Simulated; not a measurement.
# C₂H₂FNSe: one molecule under many settings, part 2 of 2

Gaussian basis; the settings change from run to run.

## (7) wB97M-V/def2-mTZVPP

This run has unrestricted orbitals, a point charge of -1.00 e beside it, the search for lower states set to off.

in.yaml

```yaml
crystal:
  periodic: [false, false, false]
  atoms:
    - {symbol: F, position_ang: [-0.264916, -2.395626, 0.307399]}
    - {symbol: C, position_ang: [-0.107578, -1.120072, 0.079206]}
    - {symbol: N, position_ang: [-0.180670, -0.196307, 0.937541]}
    - {symbol: C, position_ang: [0.085286, 0.906834, 0.029429]}
    - {symbol: Se, position_ang: [0.270211, -0.280070, -1.571460]}
    - {symbol: H, position_ang: [1.015224, 1.428327, 0.247956]}
    - {symbol: H, position_ang: [-0.756257, 1.588915, -0.075771]}
basis:
  gaussian: {orbitals: def2-mTZVPP, point_charges: [{charge: -1.00, position_ang: [5.531, -0.605, 0.108]}]}
magnetization: {spin_polarized: true, initial_magnetization: 0}
hamiltonian: {xc: {name: wB97M-V}}
scf: {lower_state_search: off}
output: {forces: true}
```

The run is started by

```sh
dft run in.yaml --threads 4 --pin off --events-out ev --progress --plain --max-ram 10444MiB
```

Output:

```text
Functional definition: wB97M-V
  name "wB97M-V"
  cite "Mardirossian & Head-Gordon, J. Chem. Phys. 144, 214110 (2016) doi:10.1063/1.4952647"
  cite "Becke, J. Chem. Phys. 107, 8554 (1997) doi:10.1063/1.475007"
  cite "Vydrov & Van Voorhis, J. Chem. Phys. 133, 244103 (2010) doi:10.1063/1.3521275"
  # Of w^i u^j: cxij and so on, Table III.
  parameter omega = 0.3/bohr
  parameter cx = 0.15
  parameter cx01 = 1.007
  parameter cx10 = 0.259
  parameter css00 = 0.443
  parameter css04 = -1.437
  parameter css10 = -4.535
  parameter css20 = -3.390
  parameter css43 = 4.278
  parameter cos00 = 1.000
  parameter cos10 = 1.358
  parameter cos20 = 2.924
  parameter cos21 = -8.812
  parameter cos60 = -1.390
  parameter cos61 = 9.142
  parameter b = 6.0
  parameter c = 0.01
  gx(w, u) = 1 - cx + cx01*u + cx10*w
  gss(w, u) = css00 + css04*u^4 + css10*w + css20*w^2 + css43*w^4*u^3
  gos(w, u) = cos00 + cos10*w + (cos20 + cos21*u)*w^2 + (cos60 + cos61*u)*w^6
  exchange = spin_sum(e_x_unif_sr(omega)*gx(b97_w, b97_u_x)) + cx*exact_x_sr(omega) + exact_x_lr(omega)
  correlation = spin_sum(e_c_pw_mod_same_spin*gss(b97_w, b97_u_same))
      + integral(e_c_pw_mod_opposite_spin*gos(b97_w_opposite, b97_u_opposite)) + vv10(b, c)
these checks for a lower state are left out or cut short: stability, starts, cluster_reference, orbital_swaps, neighbouring_geometries, increment
1177 factors; their error is unknown
276 factors; integrals over basis functions are off by at most 7.7e-6 eV
mean field evaluation 1: about -71653.5148 eV, gradient 3.5e1 eV
mean field evaluation 2: about -71651.1202 eV, gradient 4.3e1 eV
mean field evaluation 4: about -71658.2249 eV, gradient 2.3e0 eV
mean field evaluation 8: about -71658.2484 eV, gradient 7.2e-2 eV
mean field evaluation 16: about -71658.4125 eV, gradient 9.3e-5 eV
mean field -71658.41246019 eV, -2633.3980860956 hartree, gradient 9.6e-6 eV, S^2 0.000000; 0 other end points of the search recorded, 0 dependent functions left out
the calculation of the forces begins
reference -71658.41249474 eV, -2633.3980873651 hartree; 32, 32 occupied and 100, 100 virtual orbitals, 1177 factors
Total energy: -71658.41249474 eV, -2633.3980873651 hartree
Atom 0 at    -0.264916    -2.395626     0.307399 Å, force    -0.089646    -0.517208     0.118630 eV/Å
Atom 1 at    -0.107578    -1.120072     0.079206 Å, force     0.094385     0.496876     0.048552 eV/Å
Atom 2 at    -0.180670    -0.196307     0.937541 Å, force    -0.153882    -0.307251     0.145532 eV/Å
Atom 3 at     0.085286     0.906834     0.029429 Å, force     0.134056     0.428958    -0.213001 eV/Å
Atom 4 at     0.270211    -0.280070    -1.571460 Å, force     0.026208    -0.000103    -0.154969 eV/Å
Atom 5 at     1.015224     1.428327     0.247956 Å, force     0.003789    -0.089931     0.010459 eV/Å
Atom 6 at    -0.756257     1.588915    -0.075771 Å, force     0.006660    -0.041498     0.053901 eV/Å
Dipole moment:     0.239838     0.336116    -0.284484 e Å
Checks for a lower state left out: stability, starts, cluster_reference, orbital_swaps, neighbouring_geometries, increment
```

Run time: 7.5 s. Hardware: 4 threads of Intel Xeon Platinum 8488C, shared host; peak memory 0.5 GiB.

Largest force 0.538 eV/Å, dipole 2.41 D, ⟨S²⟩ 0.000.

## (8) revPBE0/def2-TZVPD

Options: charge +1, multiplicity 2, restricted open-shell orbitals, atoms shaken by 0.08 Å, D3(BJ) dispersion.

in.yaml

```yaml
crystal:
  periodic: [false, false, false]
  atoms:
    - {symbol: F, position_ang: [-0.418891, -2.418649, 0.400987]}
    - {symbol: C, position_ang: [0.014855, -1.049094, -0.121409]}
    - {symbol: N, position_ang: [-0.166714, -0.205424, 0.939202]}
    - {symbol: C, position_ang: [0.014490, 0.806430, -0.078902]}
    - {symbol: Se, position_ang: [0.289565, -0.331576, -1.684628]}
    - {symbol: H, position_ang: [0.933846, 1.468776, 0.230621]}
    - {symbol: H, position_ang: [-0.756738, 1.670957, -0.031537]}
basis:
  gaussian: {orbitals: def2-TZVPD}
total_charge: 1
magnetization: {spin_polarized: false, initial_magnetization: 1}
hamiltonian: {xc: {name: revPBE0}, dispersion: d3bj}
output: {forces: true}
```

Same command.

Output:

```text
Functional definition: revPBE0
  name "revPBE0"
  cite "Zhang & Yang, Phys. Rev. Lett. 80, 890 (1998) doi:10.1103/PhysRevLett.80.890"
  cite "Adamo & Barone, J. Chem. Phys. 110, 6158 (1999) doi:10.1063/1.478522"
  cite "Perdew, Burke & Ernzerhof, Phys. Rev. Lett. 77, 3865 (1996) doi:10.1103/PhysRevLett.77.3865"
  parameter a = 0.25
  parameter kappa = 1.245
  parameter beta = 0.06672455060314922
  exchange = (1 - a)*pbe_x(kappa = kappa, mu = beta*pi^2/3) + a*exact_x
  correlation = pbe_c(beta = beta)
1279 factors; their error is unknown
mean field evaluation 1: about -71621.6247 eV, gradient 9.4e1 eV
mean field evaluation 2: about -71356.2731 eV, gradient 3.1e2 eV
mean field evaluation 4: about -71629.8353 eV, gradient 8.0e1 eV
mean field evaluation 8: about -71644.5935 eV, gradient 1.9e0 eV
mean field evaluation 16: about -71644.8945 eV, gradient 4.6e-2 eV
mean field evaluation 32: about -71605.3559 eV, gradient 7.1e1 eV
mean field -71644.89447640 eV, -2632.9013093540 hartree, gradient 3.4e-5 eV, S^2 0.750000; 2 other end points of the search recorded, 0 dependent functions left out
the calculation of the forces begins
reference -71644.89451803 eV, -2632.9013108839 hartree; 32, 31 occupied and 194, 195 virtual orbitals, 1279 factors
Total energy: -71645.23993279 eV, -2632.9140046423 hartree
Atom 0 at    -0.418891    -2.418649     0.400987 Å, force     1.937321     3.903926    -2.929720 eV/Å
Atom 1 at     0.014855    -1.049094    -0.121409 Å, force    -3.228778    -7.306839     6.484725 eV/Å
Atom 2 at    -0.166714    -0.205424     0.939202 Å, force     0.797461     0.036254    -3.525035 eV/Å
Atom 3 at     0.014490     0.806430    -0.078902 Å, force     0.896399     6.280046     2.638405 eV/Å
Atom 4 at     0.289565    -0.331576    -1.684628 Å, force     0.141902     0.364017    -1.128318 eV/Å
Atom 5 at     0.933846     1.468776     0.230621 Å, force    -0.948003    -1.437889    -0.834910 eV/Å
Atom 6 at    -0.756738     1.670957    -0.031537 Å, force     0.403698    -1.839514    -0.705146 eV/Å
Dipole moment:     0.168888     0.848465    -0.315742 e Å
```

Wall time 16 s (4 threads of Intel Xeon Platinum 8488C, shared host); peak memory 1 GiB.

Largest force 10.289 eV/Å.

## (9) rPW86-PBE/def2-TZVPD

Options: a grid of angular degree 23, D3(BJ) with three-body dispersion.

in.yaml

```yaml
crystal:
  periodic: [false, false, false]
  atoms:
    - {symbol: F, position_ang: [-0.264916, -2.395626, 0.307399]}
    - {symbol: C, position_ang: [-0.107578, -1.120072, 0.079206]}
    - {symbol: N, position_ang: [-0.180670, -0.196307, 0.937541]}
    - {symbol: C, position_ang: [0.085286, 0.906834, 0.029429]}
    - {symbol: Se, position_ang: [0.270211, -0.280070, -1.571460]}
    - {symbol: H, position_ang: [1.015224, 1.428327, 0.247956]}
    - {symbol: H, position_ang: [-0.756257, 1.588915, -0.075771]}
basis:
  gaussian: {orbitals: def2-TZVPD, final_grid: {core_spheres: 8, valence_spheres: 7, degree: 23}}
hamiltonian: {xc: {name: rPW86-PBE}, dispersion: d3bjatm}
output: {forces: true}
```

Same command.

Output:

```text
Functional definition: rPW86-PBE
  name "rPW86-PBE"
  cite "Murray, Lee & Langreth, J. Chem. Theory Comput. 5, 2754 (2009) doi:10.1021/ct900365q"
  cite "Perdew, Burke & Ernzerhof, Phys. Rev. Lett. 77, 3865 (1996) doi:10.1103/PhysRevLett.77.3865"
  parent pbe
  exchange = rpw86_x
  correlation = pbe_c
1249 factors; their error is unknown
mean field evaluation 1: about -71681.6507 eV, gradient 8.9e1 eV
mean field evaluation 2: about -71447.9448 eV, gradient 2.5e2 eV
mean field evaluation 4: about -71693.9454 eV, gradient 5.1e1 eV
mean field evaluation 8: about -71698.9996 eV, gradient 2.6e-1 eV
mean field evaluation 16: about -71698.9712 eV, gradient 5.7e-4 eV
mean field -71698.97119498 eV, -2634.8885921073 hartree, gradient 5.1e-6 eV, S^2 0.000000; 0 other end points of the search recorded, 0 dependent functions left out
the calculation of the forces begins
reference -71698.97132136 eV, -2634.8885967518 hartree; 32, 32 occupied and 194, 194 virtual orbitals, 1249 factors
Total energy: -71699.13004049 eV, -2634.8944295723 hartree
Atom 0 at    -0.264916    -2.395626     0.307399 Å, force    -0.151382    -1.248344     0.208969 eV/Å
Atom 1 at    -0.107578    -1.120072     0.079206 Å, force     0.063758     0.102290    -0.297982 eV/Å
Atom 2 at    -0.180670    -0.196307     0.937541 Å, force    -0.139674     0.406439     0.966058 eV/Å
Atom 3 at     0.085286     0.906834     0.029429 Å, force     0.020184     0.622185     0.197674 eV/Å
Atom 4 at     0.270211    -0.280070    -1.571460 Å, force     0.192394    -0.065619    -1.085248 eV/Å
Atom 5 at     1.015224     1.428327     0.247956 Å, force     0.101197     0.083007     0.022386 eV/Å
Atom 6 at    -0.756257     1.588915    -0.075771 Å, force    -0.086476     0.100041    -0.011856 eV/Å
Dipole moment:     0.082066     0.320222    -0.290237 e Å
```

Run time: 2.9 s. Hardware: 4 threads of Intel Xeon Platinum 8488C, shared host; peak memory 0.31 GiB.

Largest force 1.275 eV/Å, dipole 2.11 D.

## (10) SPW92/pcseg-2

This run has the search for lower states set to light.

Changes to in.yaml since step 9:

```diff
@@ -11,4 +11,4 @@
 basis:
-  gaussian: {orbitals: def2-TZVPD, final_grid: {core_spheres: 8, valence_spheres: 7, degree: 23}}
-hamiltonian: {xc: {name: rPW86-PBE}, dispersion: d3bjatm}
-output: {forces: true}
+  gaussian: {orbitals: pcseg-2}
+hamiltonian: {xc: {name: SPW92}}
+scf: {lower_state_search: light}
```

Launched as before.

Output:

```text
Functional definition: SPW92
  name "SPW92"
  cite "Dirac, Proc. Camb. Phil. Soc. 26, 376 (1930) doi:10.1017/S0305004100016108"
  cite "Slater, Phys. Rev. 81, 385 (1951) doi:10.1103/PhysRev.81.385"
  cite "Perdew & Wang, Phys. Rev. B 45, 13244 (1992) doi:10.1103/PhysRevB.45.13244"
  exchange = slater_x
  correlation = pw_c
1101 factors; their error is unknown
mean field evaluation 1: about -71507.1708 eV, gradient 8.9e1 eV
mean field evaluation 2: about -71354.6368 eV, gradient 2.2e2 eV
mean field evaluation 4: about -71520.1639 eV, gradient 4.8e1 eV
mean field evaluation 8: about -71524.6954 eV, gradient 3.4e-1 eV
mean field evaluation 16: about -71524.6343 eV, gradient 3.0e-4 eV
mean field -71524.63432542 eV, -2628.4818303208 hartree, gradient 2.3e-5 eV, S^2 0.000000; 0 other end points of the search recorded, 0 dependent functions left out
reference -71524.63436128 eV, -2628.4818316387 hartree; 32, 32 occupied and 159, 159 virtual orbitals, 1101 factors
Total energy: -71524.63436128 eV, -2628.4818316387 hartree
```

Run time: 1.2 s. Hardware: 4 threads of Intel Xeon Platinum 8488C, shared host.

## (11) The runs in one table

| level | charge | multiplicity | geometry | functions | energy (eV) | time |
| --- | --- | --- | --- | --- | --- | --- |
| HSE06/aug-cc-pVDZ | 0 | 1 | relaxed | 146 | -71647.267 | 3.2 s |
| SVWN5/6-31G* | 0 | 1 | relaxed | 99 | -71513.120 | 0.65 s |
| revPBE0/def2-TZVP | 0 | 3 | relaxed | 184 | -71653.309 | 7.5 s |
| BLYP/cc-pVTZ | 0 | 1 | relaxed | 191 | -71664.846 | 1.9 s |
| revPBE0/def2-SVP | 0 | 1 | relaxed | 98 | -71641.770 | 3.1 s |
| wB97M-V/def2-mTZVPP | 0 | 1 | relaxed, point charge | 132 | -71658.412 | 7.5 s |
| revPBE0/def2-TZVPD | 1 | 2 | shaken | 226 | -71645.240 | 16 s |
| rPW86-PBE/def2-TZVPD | 0 | 1 | relaxed | 226 | -71699.130 | 2.9 s |
| SPW92/pcseg-2 | 0 | 1 | relaxed | 191 | -71524.634 | 1.2 s |

## (12) What came out

This closing draws on all 2 parts.

```
                                         quantity                     value
                                             runs                         9
                                         quickest      SVWN5/6-31G*, 0.65 s
                                          slowest  revPBE0/def2-TZVPD, 16 s
spread of total energies, same state and geometry                  186.0 eV
                  dipole, same state and geometry            2.11 to 2.13 D
```

**Reading.** revPBE0/def2-TZVPD took 24 times as long as SVWN5/6-31G*. The jobs differ in tasks and options as well as level. Total energies at one charge and spin differ by 186 eV between levels, so only differences within one level mean anything. At the PBE0-D4/def2-TZVP geometry and in the same state, the sound runs without point charges leave forces up to 1.27 eV/Å (rPW86-PBE/def2-TZVPD).
